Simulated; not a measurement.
# TiRh: fixed spin moment, part 3 of 4

Does TiRh want a moment, and how stiff is it? The total moment is held at a row of values. The runs shown use PAW.

DFT PBE; a Materials Project cell. Earlier steps stand in the parts before.

## (9) Total moment held at 1.6 μB, PAW

Contents of input.yaml:

```yaml
crystal:
  lattice:
    - [3.115202, 0.0, 0.0]
    - [0.0, 3.115202, 0.0]
    - [0.0, 0.0, 3.115202]
  atoms:
    - { symbol: Ti, position: [0.5, 0.5, 0.5], spin: 0.8 }
    - { symbol: Rh, position: [0.0, 0.0, 0.0], spin: 0.8 }
magnetization:
  spin_polarized: true
  initial_magnetization: 1.6
  spin_locking: { lock_magnetization: hard }
kpoints:
  mp_grid: { grid: [12, 12, 12] }
scf:
  occupations: { method: fermi_dirac, width: 0.05 }
  lower_state_search: "off"
hamiltonian:
  xc: pbe
  pseudopotentials: { kind: paw }
output:
  forces: true
  stress: true
  eigenvalues: true
```

Run with:

```
dft run input.yaml --threads 1 --pin off --max-ram 3072MiB --backend cpu --events-out ev --progress --plain --runs-dir out
```

Output:

```text
Warning: output.stress: scf.convergence.dr2_threshold = 1e-7 eV (the SCF's general default) is looser than the 2e-10 eV advised for a printed stress (1e-10 eV for each atom of the cell: 2). What an SCF threshold leaves in a stress goes as its square root, and in the free energy as the threshold itself, and one threshold admits the most on a small cell: of the crystals measured, under no hybrid functional and no lock of the moments, on runs that ended without the residual-converged pass, on stresses that held no estimate of that error, the worst erred by over 100 MPa in a component at 1e-7 eV an atom and by under 5 at 1e-10. Set scf.convergence.dr2_threshold to 2e-10 eV or tighter. The threshold is an SCF's pass mark: one that does not reach it within its budget of iterations ends unconverged, or closes short of it on a stop that the run arms, and scf.convergence.dr2_threshold's page says what that costs each kind of run
Engine: dft
Pseudopotentials: kind: paw
Pseudopotential: Ti, paw, valence charge 12, recommended cutoff 420 eV (normal)
Pseudopotential: Rh, paw, valence charge 17, recommended cutoff 420 eV (normal)
Functional definition: PBE
  parameter kappa = 0.804
  parameter beta = 0.06672455060314922
  exchange = pbe_x(kappa = kappa, mu = beta*pi^2/3)
  correlation = pbe_c(beta = beta)
Crystal: 2 atoms, lattice volume = 30.231 Å³
Basis set: ecut = 420 eV, 619 PW (Γ), exchange–correlation on 48×48×48 points (8 copies of the dense FFT grid, shifted against one another)
Bands: 20, of which v1, the nominal top of the filled ones, is band 15 counted from 1 (14 counted from 0)
Symmetry: 48 space group operations
Space group: Pm-3m (ITA 221), of the structure as read, at distance tolerance 3.1e-5 Å
Magnetic group: BNS 221.92 (UNI 1594), of the structure as read, at distance tolerance 3.1e-5 Å
k-points: 84 of 1728
Non-local potential: Ti, projectors of the file, l = 0: 3, l = 1: 2, l = 2: 3, l = 3: 1
Non-local potential: Rh, projectors of the file, l = 0: 3, l = 1: 2, l = 2: 2, l = 3: 1
PAW form: soft (Blöchl's): semilocal exchange-correlation on the pseudo side does not see the compensation charge
PAW one-centre angular grid: Ti, 590 points (default); XC on 64 Gauss nodes
PAW one-centre angular grid: Rh, 590 points (default); XC on 64 Gauss nodes
Initial density: superposition of atomic densities (chi_scale 0.1, normalization cell)
Starting moments: Σ|m| = 1.6 μB on 2 of 2 sites
Initial wavefunctions: pseudopotential atomic-orbital guess
Functional: x = pbe(κ = 0.804, μ = 0.2195149727645171), c = pbe(β = 0.06672455060314922)
SCF iter   1: F=—  HF=-8904.448950 eV  |F-HF|=—  |Δ(HF+E_count)|=         —  Δρ=7.02e-2 (↑7.02e-2 ↓5.92e-2)  dr2=5.93e0  dr2_m=9.68e-2  M=1.600 μB ∫|m|=1.600 μB  β_m=0.30  ethr=3.10e-3  ⟨swp⟩=4.1  Hψ=12805  notcnv=0
preconditioner: auto → none  [metal: Δε(μ)=0.003 eV  Ē_g=5.165 eV  σ=0.050 eV  W_gap=0.02  n_scr=6 (ndim 8)  ℏωp=24.4 eV  f_vac=0.000  D(μ)=3.40/eV (n_scr^D=56)  sad-step TF]
SCF iter   2: F=—  HF=-8903.761615 eV  |F-HF|=—  |Δ(HF+E_count)|=   6.87e-1  Δρ=3.38e-2 (↑3.38e-2 ↓2.42e-2)  dr2=6.96e-1  dr2_m=7.79e-2  M=1.600 μB ∫|m|=1.600 μB  β_m=0.33  ethr=3.10e-3  ⟨swp⟩=2.2  Hψ=6565  notcnv=0  defer=107
SCF iter   3: F=—  HF=-8903.607438 eV  |F-HF|=—  |Δ(HF+E_count)|=   1.54e-1  Δρ=1.76e-2 (↑1.76e-2 ↓1.63e-2)  dr2=2.16e-1  dr2_m=3.37e-2  M=1.600 μB ∫|m|=1.600 μB  β_m=0.36  ethr=2.40e-3  ⟨swp⟩=2.3  Hψ=5437  notcnv=0  defer=108
SCF iter   4: F=—  HF=-8903.598644 eV  |F-HF|=—  |Δ(HF+E_count)|=   8.79e-3  Δρ=1.09e-2 (↑5.02e-3 ↓1.09e-2)  dr2=1.60e-2  dr2_m=1.29e-2  M=1.600 μB ∫|m|=1.600 μB  β_m=0.61  ethr=7.46e-4  ⟨swp⟩=2.0  Hψ=4932  notcnv=0  defer=109
SCF iter   5: F=—  HF=-8903.610663 eV  |F-HF|=—  |Δ(HF+E_count)|=   1.20e-2  Δρ=3.39e-3 (↑1.04e-3 ↓3.39e-3)  dr2=3.53e-3  dr2_m=1.27e-3  M=1.600 μB ∫|m|=1.602 μB  β_m=0.79  ethr=5.53e-5  ⟨swp⟩=2.1  Hψ=6757  notcnv=0  defer=100
SCF iter   6: F=—  HF=-8903.611453 eV  |F-HF|=—  |Δ(HF+E_count)|=   7.90e-4  Δρ=1.57e-3 (↑1.57e-3 ↓4.05e-4)  dr2=1.97e-3  dr2_m=1.07e-4  M=1.600 μB ∫|m|=1.603 μB  β_m=0.82  ethr=1.22e-5  ⟨swp⟩=1.6  Hψ=3898  notcnv=0  defer=100
SCF iter   7: F=—  HF=-8903.611365 eV  |F-HF|=—  |Δ(HF+E_count)|=   8.87e-5  Δρ=7.21e-4 (↑7.21e-4 ↓3.15e-4)  dr2=4.46e-4  dr2_m=2.30e-5  M=1.600 μB ∫|m|=1.604 μB  β_m=0.91  ethr=6.79e-6  ⟨swp⟩=1.0  Hψ=3287  notcnv=0  defer=100
SCF iter   8: F=—  HF=-8903.611337 eV  |F-HF|=—  |Δ(HF+E_count)|=   2.78e-5  Δρ=2.23e-4 (↑2.23e-4 ↓2.16e-4)  dr2=5.25e-5  dr2_m=6.10e-6  M=1.600 μB ∫|m|=1.604 μB  β_m=0.95  ethr=1.54e-6  ⟨swp⟩=1.1  Hψ=3323  notcnv=0  defer=100
SCF iter   9: F=—  HF=-8903.611337 eV  |F-HF|=—  |Δ(HF+E_count)|=   3.07e-7  Δρ=4.51e-5 (↑4.51e-5 ↓3.34e-5)  dr2=2.33e-6  dr2_m=8.86e-8  M=1.600 μB ∫|m|=1.604 μB  β_m=0.95  ethr=1.81e-7  ⟨swp⟩=1.1  Hψ=3321  notcnv=0  defer=100
SCF iter  10: F=-8903.611337 eV  HF=-8903.611337 eV  |F-HF|=3.30e-9  |Δ(HF+E_count)|=   6.16e-8  Δρ=2.66e-6 (↑2.66e-6 ↓2.45e-6)  dr2=4.84e-9  dr2_m=9.49e-10  M=1.600 μB ∫|m|=1.604 μB  ethr=3.45e-10  ⟨swp⟩=5.1  Hψ=12165  notcnv=0
SCF 1 converged in 10 iterations: F = -8903.611337 eV  dr2 = 4.84e-9
SCF converged after 10 iterations
Stability checked in part: among states of this total moment the steps that led to this state did not find it unstable. No probe was made; neither looks for a lower state of another moment (fixed_total_moment; see scf.lower_state_search)
Magnetization: 1.6000 μB (15.3000 up, 13.7000 down)
Absolute magnetization: 1.6011 μB (∫|ρ↑−ρ↓|, with the PAW one-centre terms)
Spin contamination: 0.0034 ħ² per cell (⟨S²⟩ above its minimum at these occupations)
Per-site moments (μB) at R_I (Å): [(0.7777420904398761, 1.1128606788420377), (0.5047009299178106, 1.1128606788420377)]
Free energy (F): -8903.611337 eV
Harris-Foulkes:  -8903.611337 eV  (|F-HF|=3.30e-9)
Internal energy: -8903.590239 eV  (E = F + TS)
E sigma→0 (E₀):  -8903.600788 eV
Entropy (-TS):   -0.021098 eV (-10.549 meV/atom)
Fermi energy:    17.878785 (↑ 18.583058, ↓ 17.174511) eV
--- Per-component energies (eV) ---
  E_band       = -262.388438
  E_kinetic    = 847.409068
  E_local      = -2498.268236  (includes V_loc(G=0)·N_el)
  E_nonlocal   = 363.323574
  E_hartree    = 934.780175
  E_xc         = -320.231120
  E_vxc        = -401.646275  (∫ρ·V_xc dr)
  E_paw        = -4634.995174  (= ΣΔE_a)
  E_vpaw       = -442.771277  (= ΣTr[D̂ρ^β])
  E_aug_tail   = 0.000992  (compensation charges beyond the density's cutoff)
  E_ewald      = -3595.609516
  E_smearing   = -0.021098  (= −TS)
  E_closure    = 0.000000  (closes the sum)
  Σ components = -8903.611337   (vs F -8903.611337, Δ=0.00e0)
--- Forces (eV/Å), atoms counted from 1 ---
  atom   1  Ti     0.00000000     0.00000000     0.00000000
  atom   2  Rh    -0.00000000     0.00000000    -0.00000000
  max |Σ_I F_I| component: 2.76e-30 eV/Å
--- Stress (GPa, compression-positive) ---
        2.450180       0.000000       0.000000
        0.000000       2.450180       0.000000
        0.000000       0.000000       2.450180
  P = ⅓ Tr σ = 2.4502 GPa (24.502 kbar)
--- Band table (eV; the first three rows and the last of 168) ---
  k-point 0 ↑: bands = ["-60.6876", "-39.2935", "-28.5656", "-28.5656", "-28.5656", "-15.4582", "-15.4582", "-15.4582", "10.6535", "12.9545", "12.9545", "15.8930", "15.8930", "15.8930", "18.8922", "18.8922", "20.6440", "20.6440", "20.6440", "26.6592"]
  k-point 1 ↑: bands = ["-60.6872", "-39.2925", "-28.5707", "-28.5649", "-28.5649", "-15.4724", "-15.4579", "-15.4579", "10.7889", "13.0134", "13.0436", "15.8703", "15.8703", "15.9287", "18.7894", "18.9297", "20.4332", "20.4332", "20.5878", "26.1028"]
  k-point 2 ↑: bands = ["-60.6862", "-39.2898", "-28.5848", "-28.5632", "-28.5632", "-15.5109", "-15.4570", "-15.4570", "11.1811", "13.1849", "13.2940", "15.8107", "15.8107", "16.0307", "18.4990", "19.0250", "19.9370", "19.9370", "20.4301", "24.8184"]
  k-point 83 ↓: bands = ["-60.3010", "-38.4914", "-28.2526", "-28.2526", "-28.2526", "-14.8740", "-14.8740", "-14.8740", "14.4993", "14.4993", "14.4993", "16.9635", "16.9635", "16.9635", "17.8744", "17.8744", "21.3817", "21.3817", "26.5649", "27.8235"]
```

Run time: 5.6 s. Hardware: 1 thread of Arm Neoverse V2, shared host; peak memory 0.36 GiB.

In short: total moment 1.60 μB; site moments Ti1 0.78, Rh2 0.50 μB; pressure 2.45 GPa; no gap.

## (10) Total moment held at 2.4 μB, PAW

Changes to input.yaml since step 9:

```diff
@@ -6,7 +6,7 @@
   atoms:
-    - { symbol: Ti, position: [0.5, 0.5, 0.5], spin: 0.8 }
-    - { symbol: Rh, position: [0.0, 0.0, 0.0], spin: 0.8 }
+    - { symbol: Ti, position: [0.5, 0.5, 0.5], spin: 1.2 }
+    - { symbol: Rh, position: [0.0, 0.0, 0.0], spin: 1.2 }
 magnetization:
   spin_polarized: true
-  initial_magnetization: 1.6
+  initial_magnetization: 2.4
   spin_locking: { lock_magnetization: hard }
```

Run with:

```
dft run input.yaml --threads 1 --pin off --max-ram 3072MiB --backend cpu --events-out ev --progress --plain --runs-dir out
```

Output:

```text
Warning: output.stress: scf.convergence.dr2_threshold = 1e-7 eV (the SCF's general default) is looser than the 2e-10 eV advised for a printed stress (1e-10 eV for each atom of the cell: 2). What an SCF threshold leaves in a stress goes as its square root, and in the free energy as the threshold itself, and one threshold admits the most on a small cell: of the crystals measured, under no hybrid functional and no lock of the moments, on runs that ended without the residual-converged pass, on stresses that held no estimate of that error, the worst erred by over 100 MPa in a component at 1e-7 eV an atom and by under 5 at 1e-10. Set scf.convergence.dr2_threshold to 2e-10 eV or tighter. The threshold is an SCF's pass mark: one that does not reach it within its budget of iterations ends unconverged, or closes short of it on a stop that the run arms, and scf.convergence.dr2_threshold's page says what that costs each kind of run
Engine: dft
Pseudopotentials: kind: paw
Pseudopotential: Ti, paw, valence charge 12, recommended cutoff 420 eV (normal)
Pseudopotential: Rh, paw, valence charge 17, recommended cutoff 420 eV (normal)
Functional definition: PBE
  parameter kappa = 0.804
  parameter beta = 0.06672455060314922
  exchange = pbe_x(kappa = kappa, mu = beta*pi^2/3)
  correlation = pbe_c(beta = beta)
Crystal: 2 atoms, lattice volume = 30.231 Å³
Basis set: ecut = 420 eV, 619 PW (Γ), exchange–correlation on 48×48×48 points (8 copies of the dense FFT grid, shifted against one another)
Bands: 20, of which v1, the nominal top of the filled ones, is band 15 counted from 1 (14 counted from 0)
Symmetry: 48 space group operations
Space group: Pm-3m (ITA 221), of the structure as read, at distance tolerance 3.1e-5 Å
Magnetic group: BNS 221.92 (UNI 1594), of the structure as read, at distance tolerance 3.1e-5 Å
k-points: 84 of 1728
Non-local potential: Ti, projectors of the file, l = 0: 3, l = 1: 2, l = 2: 3, l = 3: 1
Non-local potential: Rh, projectors of the file, l = 0: 3, l = 1: 2, l = 2: 2, l = 3: 1
PAW form: soft (Blöchl's): semilocal exchange-correlation on the pseudo side does not see the compensation charge
PAW one-centre angular grid: Ti, 590 points (default); XC on 64 Gauss nodes
PAW one-centre angular grid: Rh, 590 points (default); XC on 64 Gauss nodes
Initial density: superposition of atomic densities (chi_scale 0.1, normalization cell)
Starting moments: Σ|m| = 2.4 μB on 2 of 2 sites
Initial wavefunctions: pseudopotential atomic-orbital guess
Functional: x = pbe(κ = 0.804, μ = 0.2195149727645171), c = pbe(β = 0.06672455060314922)
SCF iter   1: F=—  HF=-8903.703461 eV  |F-HF|=—  |Δ(HF+E_count)|=         —  Δρ=7.81e-2 (↑7.81e-2 ↓5.96e-2)  dr2=7.05e0  dr2_m=1.75e-1  M=2.400 μB ∫|m|=2.400 μB  β_m=0.30  ethr=3.10e-3  ⟨swp⟩=4.1  Hψ=12804  notcnv=0
preconditioner: auto → none  [metal: Δε(μ)=0.010 eV  Ē_g=5.129 eV  σ=0.050 eV  W_gap=0.05  n_scr=6 (ndim 8)  ℏωp=24.4 eV  f_vac=0.000  D(μ)=3.28/eV (n_scr^D=32)  sad-step TF]
SCF iter   2: F=—  HF=-8902.940169 eV  |F-HF|=—  |Δ(HF+E_count)|=   7.63e-1  Δρ=3.86e-2 (↑3.86e-2 ↓2.42e-2)  dr2=5.00e-1  dr2_m=1.65e-1  M=2.400 μB ∫|m|=2.400 μB  β_m=0.32  ethr=3.10e-3  ⟨swp⟩=2.2  Hψ=6678  notcnv=0  defer=112
SCF iter   3: F=—  HF=-8902.846336 eV  |F-HF|=—  |Δ(HF+E_count)|=   9.38e-2  Δρ=1.93e-2 (↑1.84e-2 ↓1.93e-2)  dr2=6.26e-2  dr2_m=7.72e-2  M=2.400 μB ∫|m|=2.400 μB  β_m=0.41  ethr=1.72e-3  ⟨swp⟩=2.2  Hψ=5412  notcnv=0  defer=112
SCF iter   4: F=—  HF=-8902.879602 eV  |F-HF|=—  |Δ(HF+E_count)|=   3.33e-2  Δρ=1.35e-2 (↑7.20e-3 ↓1.35e-2)  dr2=1.53e-2  dr2_m=2.67e-2  M=2.400 μB ∫|m|=2.400 μB  β_m=0.63  ethr=2.16e-4  ⟨swp⟩=1.9  Hψ=5088  notcnv=0  defer=112
SCF iter   5: F=—  HF=-8902.899174 eV  |F-HF|=—  |Δ(HF+E_count)|=   1.96e-2  Δρ=2.23e-3 (↑1.78e-3 ↓2.23e-3)  dr2=4.55e-4  dr2_m=1.02e-3  M=2.400 μB ∫|m|=2.400 μB  β_m=0.81  ethr=5.26e-5  ⟨swp⟩=2.0  Hψ=6639  notcnv=0  defer=112
SCF iter   6: F=—  HF=-8902.900376 eV  |F-HF|=—  |Δ(HF+E_count)|=   1.20e-3  Δρ=1.78e-3 (↑1.78e-3 ↓9.52e-4)  dr2=3.86e-3  dr2_m=8.08e-5  M=2.400 μB ∫|m|=2.401 μB  β_m=0.81  ethr=1.57e-6  ⟨swp⟩=2.0  Hψ=5818  notcnv=0  defer=110
SCF iter   7: F=—  HF=-8902.899920 eV  |F-HF|=—  |Δ(HF+E_count)|=   4.56e-4  Δρ=2.30e-4 (↑2.30e-4 ↓1.89e-4)  dr2=1.55e-5  dr2_m=9.31e-6  M=2.400 μB ∫|m|=2.401 μB  β_m=0.91  ethr=1.57e-6  ⟨swp⟩=2.0  Hψ=4350  notcnv=0  defer=110
SCF iter   8: F=—  HF=-8902.899924 eV  |F-HF|=—  |Δ(HF+E_count)|=   3.71e-6  Δρ=5.05e-5 (↑2.81e-5 ↓5.05e-5)  dr2=7.85e-7  dr2_m=3.34e-7  M=2.400 μB ∫|m|=2.401 μB  β_m=0.95  ethr=5.36e-8  ⟨swp⟩=2.7  Hψ=5783  notcnv=0  defer=110
iter 9 did not close the SCF: its close was put off for a magnetic moment that had not settled (scf_convergence_deferred on its scf_iter line)
SCF iter   9: F=-8902.899924 eV  HF=-8902.899924 eV  |F-HF|=1.25e-8  |Δ(HF+E_count)|=   2.47e-7  Δρ=7.27e-6 (↑7.27e-6 ↓2.71e-6)  dr2=1.83e-8  dr2_m=4.41e-9  M=2.400 μB ∫|m|=2.401 μB  β_m=0.98  ethr=3.45e-10  ⟨swp⟩=6.9  Hψ=13687  notcnv=0
SCF iter  10: F=-8902.899924 eV  HF=-8902.899924 eV  |F-HF|=2.20e-10  |Δ(HF+E_count)|=   3.45e-9  Δρ=1.01e-6 (↑1.01e-6 ↓4.93e-7)  dr2=7.41e-11  dr2_m=1.27e-10  M=2.400 μB ∫|m|=2.401 μB  ethr=6.32e-11  ⟨swp⟩=2.0  Hψ=9589  notcnv=0
SCF 1 converged in 10 iterations: F = -8902.899924 eV  dr2 = 7.41e-11
SCF converged after 10 iterations
Stability checked in part: among states of this total moment the steps that led to this state did not find it unstable. No probe was made; neither looks for a lower state of another moment (fixed_total_moment; see scf.lower_state_search)
Magnetization: 2.4000 μB (15.7000 up, 13.3000 down)
Absolute magnetization: 2.4002 μB (∫|ρ↑−ρ↓|, with the PAW one-centre terms)
Spin contamination: 0.0050 ħ² per cell (⟨S²⟩ above its minimum at these occupations)
Per-site moments (μB) at R_I (Å): [(1.1025069229749387, 1.1128606788420377), (0.7574048375800181, 1.1128606788420377)]
Free energy (F): -8902.899924 eV
Harris-Foulkes:  -8902.899924 eV  (|F-HF|=2.20e-10)
Internal energy: -8902.877880 eV  (E = F + TS)
E sigma→0 (E₀):  -8902.888902 eV
Entropy (-TS):   -0.022044 eV (-11.022 meV/atom)
Fermi energy:    17.723032 (↑ 18.799244, ↓ 16.646819) eV
--- Per-component energies (eV) ---
  E_band       = -258.626062
  E_kinetic    = 849.200042
  E_local      = -2503.658530  (includes V_loc(G=0)·N_el)
  E_nonlocal   = 365.158778
  E_hartree    = 938.339091
  E_xc         = -320.324913
  E_vxc        = -401.775241  (∫ρ·V_xc dr)
  E_paw        = -4635.983826  (= ΣΔE_a)
  E_vpaw       = -444.230599  (= ΣTr[D̂ρ^β])
  E_aug_tail   = 0.000995  (compensation charges beyond the density's cutoff)
  E_ewald      = -3595.609516
  E_smearing   = -0.022044  (= −TS)
  E_closure    = -0.000000  (closes the sum)
  Σ components = -8902.899924   (vs F -8902.899924, Δ=0.00e0)
--- Forces (eV/Å), atoms counted from 1 ---
  atom   1  Ti     0.00000000     0.00000000    -0.00000000
  atom   2  Rh    -0.00000000     0.00000000    -0.00000000
  max |Σ_I F_I| component: 4.60e-30 eV/Å
--- Stress (GPa, compression-positive) ---
        7.642269       0.000000       0.000000
        0.000000       7.642269       0.000000
        0.000000       0.000000       7.642269
  P = ⅓ Tr σ = 7.6423 GPa (76.423 kbar)
--- Band table (eV; the first three rows and the last of 168) ---
  k-point 0 ↑: bands = ["-60.7415", "-39.0911", "-28.6301", "-28.6301", "-28.6301", "-15.2777", "-15.2777", "-15.2777", "10.5199", "12.8400", "12.8400", "15.8415", "15.8415", "15.8415", "18.9244", "18.9244", "20.7445", "20.7445", "20.7445", "26.5430"]
  k-point 1 ↑: bands = ["-60.7411", "-39.0901", "-28.6353", "-28.6294", "-28.6294", "-15.2922", "-15.2773", "-15.2773", "10.6557", "12.8985", "12.9293", "15.8173", "15.8173", "15.8766", "18.8203", "18.9615", "20.5260", "20.5260", "20.6883", "25.9942"]
  k-point 2 ↑: bands = ["-60.7401", "-39.0874", "-28.6494", "-28.6277", "-28.6277", "-15.3318", "-15.2763", "-15.2763", "11.0486", "13.0683", "13.1800", "15.7537", "15.7537", "15.9766", "18.5270", "19.0536", "20.0165", "20.0165", "20.5309", "24.7281"]
  k-point 83 ↓: bands = ["-60.1851", "-37.9957", "-28.1431", "-28.1431", "-28.1431", "-14.4022", "-14.4022", "-14.4022", "14.6009", "14.6009", "14.6009", "17.2562", "17.2562", "17.2562", "18.0015", "18.0015", "21.8141", "21.8141", "26.6461", "28.1075"]
```

It took 6.5 s on 1 thread of Arm Neoverse V2, shared host; peak memory 0.36 GiB.

In short: total moment 2.40 μB; site moments Ti1 1.10, Rh2 0.76 μB; pressure 7.64 GPa; no gap.

(Part 3 of 4 ends here.)
